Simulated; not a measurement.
# Al2Cl: one candidate of a structure search, part 3 of 3

Aim: relax a trial structure of Al2Cl and see where it ends.

DFT PBE, scalar-relativistic, plane waves, PAW.

## (6) Can this result be trusted?

The run converged and reported no error. Convergence says nothing about whether the input makes sense.

Look at the input: scf.occupations.width is 1.0. A smearing of this width stands for electrons at many thousands of kelvin; it empties bonding states and fills antibonding ones.

The way back: set scf.occupations.width to 0.1.

```csv
run,ending,energy change,pressure (GPa),gap (eV),force (eV/Å),cycles,time
step 4,converged,0,0.0,0.00,0.00,-,91 s
altered,converged,+3.3 meV/atom (σ→0),0.5,0.00,0.04,7,13 s
```

Changing the smearing moves the energy by +3.3 meV/atom (σ→0 values), and the pressure goes from 0.0 to 0.5 GPa and the largest force goes from 0.00 to 0.04 eV/Å.

## (7) Outcome

What follows sums up all 3 parts. Changes of volume or cell count from the first structure of part 1.

```
                                                              quantity                                                                       value
                                symmetry at the end (tolerance 0.05 Å)                                                space group P4/nmm (No. 129)
                                                     conventional cell  a = 3.069 Å, b = 3.069 Å, c = 12.795 Å, α = 90.00°, β = 90.00°, γ = 90.00°
                                                                volume                                                               20.08 Å³/atom
energy over the elements (uncorrected; H, N, O, F and Cl as molecules)                                                               -0.29 eV/atom
                                                       gap on the mesh                                                                none (metal)
```

**Reading.** The space group P4/nmm (No. 129) is kept, and the volume per atom grows by 6.0 % from the first guess. It lies below the elements, which doesn't yet make it stable: competing phases were not computed in this session. No finished test with a distortion of lower symmetry is shown, so the end may be a saddle point. Spin polarisation is off in the runs that give these values; a magnetic solution could lie lower. Layers here are held mostly by dispersion, which this level lacks, so their spacing and the stiffness across them are unreliable there.

Run times: 4 of the runs behind this (inputs of 6 atoms) needed 2.9 to 91 s of wall time each, on one thread of Arm Neoverse V1. For example: PBE single point, 2.9 s; PBE cell relaxation (2 runs), 40 to 91 s each. Launch command: `dft run input.yaml --threads 1 --pin off --max-ram 2048MiB --backend cpu --events-out ev --progress --plain --runs-dir out`. Each time covers all that its run computed. The hosts were shared, and the program was a development build.
